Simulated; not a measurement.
Crystal: TcB.

```
Tc B
1.0
     2.87543    0.00000    0.00000
    -1.43772    2.49020    0.00000
     0.00000    0.00000    5.94586
Tc B
2 2
Direct
  0.00000 0.00000 0.50000
  0.00000 0.00000 0.00000
  0.33333 0.66667 0.25000
  0.66667 0.33333 0.75000
```

The cell comes from a database or a generator and needn't be the stable form of this composition.

| Quantity | Value |
| --- | --- |
| Program | unnamed code |
| Task | single point |
| Functional | PBE |
| Potentials or basis | built-in PAW earlier set |
| Cutoff | 500 eV (not typed: the program's choice for these potentials) |
| k mesh | 11 × 11 × 5 |
| Occupations | fermi-dirac, width 0.05 eV |
| Spin | no spin polarisation |

On this cell: pressure -1.6 GPa; largest force under 0.003 eV/Å; band gap on the k mesh none (metal or under the smearing width).

The same run follows on a disturbed copy (atoms moved at random, drawn with an rms of 0.05 Å):

```
Tc B
1.0
     2.87543    0.00000    0.00000
    -1.43772    2.49020    0.00000
     0.00000    0.00000    5.94586
Tc B
2 2
Direct
  0.98279 0.99763 0.49455
  0.99107 0.97913 0.00219
  0.31491 0.64932 0.25235
  0.68296 0.34029 0.74988
```

Problem. What does the disturbed cell give?

Solution. The energy (extrapolated to zero smearing) moves by +13.5 meV/atom; pressure -1.1 GPa; largest force 0.946 eV/Å; band gap on the k mesh none (metal or under the smearing width).

Forces on the atoms (eV/Å):
```
Tc   0.418 -0.287  0.798
Tc  -0.253  0.390 -0.348
B    0.161  0.214 -0.384
B   -0.326 -0.317 -0.066
```

Stress tensor (GPa, compression positive):
```
-2.19 -1.15  0.18
-1.15  0.42 -0.03
 0.18 -0.03 -1.39
```

Timing: of two timed runs behind this (PBE single point; inputs of 4 atoms), the shorter needed 3.6 s of wall time and the longer 28 s, on 2 threads of Intel Xeon at 2.5 GHz (Skylake/Cascade Lake). Launch command: `dft run input.yaml --threads 2 --pin off --max-ram 5120MiB --backend cpu --events-out ev --progress --plain --runs-dir out`. The hosts were shared, and the program was a development build.
